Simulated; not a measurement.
**Ionising aluminium step by step, Al to Al¹²⁺**

Wanted: the ionisation ladder of aluminium and its errors against NIST. Each value is a difference of total energies (Δ-SCF).

Program: a radial shooting solver on a logarithmic mesh, Libxc functionals. Level of theory: non-relativistic Kohn-Sham, PBE, spin-polarised, spherical densities, point nucleus; open shells are filled with parallel spins first. These are calculated values, not measurements, unless marked.

## Step 1: Starting point

| Quantity | Value |
| --- | --- |
| element | aluminium (Z = 13) |
| charges | 0 to 12 |
| first configuration | [Ne] 3s2 3p1 |
| last configuration | 1s1 |

Outer shells as boxes (Hund's rule):

Al
```
[Ne] core
3s [↑↓]
3p [↑ ][  ][  ]
```

Al¹²⁺
```
1s [↑ ]
```

## Step 2: Al, [Ne] 3s2 3p1

The run's settings:

```text
Z 13
configuration [Ne] 3s2 3p1
relativity non-relativistic
functional pbe,pbe
spin polarised
nucleus point
```

## Step 3: Al⁺, [Ne] 3s2

The run's settings:

```text
Z 13
configuration [Ne] 3s2
relativity non-relativistic
functional pbe,pbe
spin polarised
nucleus point
```

## Step 4: Al²⁺, [Ne] 3s1

The run's settings:

```text
Z 13
configuration [Ne] 3s1
relativity non-relativistic
functional pbe,pbe
spin polarised
nucleus point
```

## Step 5: Al³⁺, [Ne]

The run's settings:

```text
Z 13
configuration [Ne]
relativity non-relativistic
functional pbe,pbe
spin polarised
nucleus point
```

## Step 6: Al⁴⁺, [He] 2s2 2p5

The run's settings:

```text
Z 13
configuration [He] 2s2 2p5
relativity non-relativistic
functional pbe,pbe
spin polarised
nucleus point
```

## Step 7: Al⁵⁺, [He] 2s2 2p4

The run's settings:

```text
Z 13
configuration [He] 2s2 2p4 3s0 3p0
relativity non-relativistic
functional pbe,pbe
spin polarised
nucleus point
```

## Step 8: Al⁶⁺, [He] 2s2 2p3

The run's settings:

```text
Z 13
configuration [He] 2s2 2p3
relativity non-relativistic
functional pbe,pbe
spin polarised
nucleus point
```

## Step 9: Al⁷⁺, [He] 2s2 2p2

The run's settings:

```text
Z 13
configuration [He] 2s2 2p2
relativity non-relativistic
functional pbe,pbe
spin polarised
nucleus point
```

## Step 10: Al⁸⁺, [He] 2s2 2p1

The run's settings:

```text
Z 13
configuration [He] 2s2 2p1
relativity non-relativistic
functional pbe,pbe
spin polarised
nucleus point
```

## Step 11: Al⁹⁺, [He] 2s2

The run's settings:

```text
Z 13
configuration [He] 2s2
relativity non-relativistic
functional pbe,pbe
spin polarised
nucleus point
```

## Step 12: Al¹⁰⁺, [He] 2s1

The run's settings:

```text
Z 13
configuration [He] 2s1
relativity non-relativistic
functional pbe,pbe
spin polarised
nucleus point
```

## Step 13: Al¹¹⁺, [He]

The run's settings:

```text
Z 13
configuration [He]
relativity non-relativistic
functional pbe,pbe
spin polarised
nucleus point
```

## Step 14: Al¹²⁺, 1s1

The run's settings:

```text
Z 13
configuration 1s1 2s0 2p0
relativity non-relativistic
functional pbe,pbe
spin polarised
nucleus point
```

Q: Predict the outcome of this session. Wanted: for each run, species; configuration; Δ-SCF; −ε(HOMO); NIST; error.

The runs gave:

| species | configuration | Δ-SCF (eV) | −ε(HOMO) (eV) | NIST (eV) | error (%) |
| --- | --- | --- | --- | --- | --- |
| Al | [Ne] 3s2 3p1 | 5.964 | 3.018 | 5.986 (exp.) | -0.4 |
| Al⁺ | [Ne] 3s2 | 18.760 | 14.785 | 18.829 (exp.) | -0.4 |
| Al²⁺ | [Ne] 3s1 | 28.822 | 24.440 | 28.448 (exp.) | +1.3 |
| Al³⁺ | [Ne] | 120.33 | 104.13 | 119.99 (exp.) | +0.3 |
| Al⁴⁺ | [He] 2s2 2p5 | 154.25 | 136.94 | 153.83 (semi-emp.) | +0.3 |
| Al⁵⁺ | [He] 2s2 2p4 | 189.97 | 171.88 | 190.49 (semi-emp.) | -0.3 |
| Al⁶⁺ | [He] 2s2 2p3 | 242.48 | 221.55 | 241.8 (semi-emp.) | +0.3 |
| Al⁷⁺ | [He] 2s2 2p2 | 285.59 | 263.74 | 284.6 (semi-emp.) | +0.3 |
| Al⁸⁺ | [He] 2s2 2p1 | 330.06 | 307.68 | 330.21 (semi-emp.) | -0.0 |
| Al⁹⁺ | [He] 2s2 | 395.52 | 377.60 | 398.7 (semi-emp.) | -0.8 |
| Al¹⁰⁺ | [He] 2s1 | 442.00 | 423.65 | 442.01 (theory) | -0.0 |
| Al¹¹⁺ | [He] | 2080.5 | 2003.3 | 2086.0 (theory) | -0.3 |
| Al¹²⁺ | 1s1 | 2297.2 | 2216.6 | 2304.1 (theory) | -0.3 |

What this shows: Reference values: NIST Atomic Spectra Database (exp. measured, semi-emp. semi-empirical, theory a theoretical value adopted there). Per unit of the charge left behind, the cost jumps most at Al¹¹⁺ ([He]): from 442.00 to 2080.5 eV. There the highest level belongs to another shell. The Δ-SCF values miss the measured or semi-empirical entries by +0.1 % in the signed mean; the largest miss is +1.3 % (Al²⁺). Minus the highest eigenvalue gives 51 to 96 % of the Δ-SCF value along the ladder. Open shells are spherical and high-spin; term and fine-structure splittings are not resolved.

**Sources of the measured values.**

From NIST Atomic Spectra Database: ionisation energy of Al 5.98577 eV; ionisation energy of Al⁺ 18.8285 eV; ionisation energy of Al²⁺ 28.4476 eV; ionisation energy of Al³⁺ 119.992 eV.

Run times: 13 timed runs behind this took 0.02 to 2.7 s of wall time each (median 0.05 s), on one thread (processor not recorded).
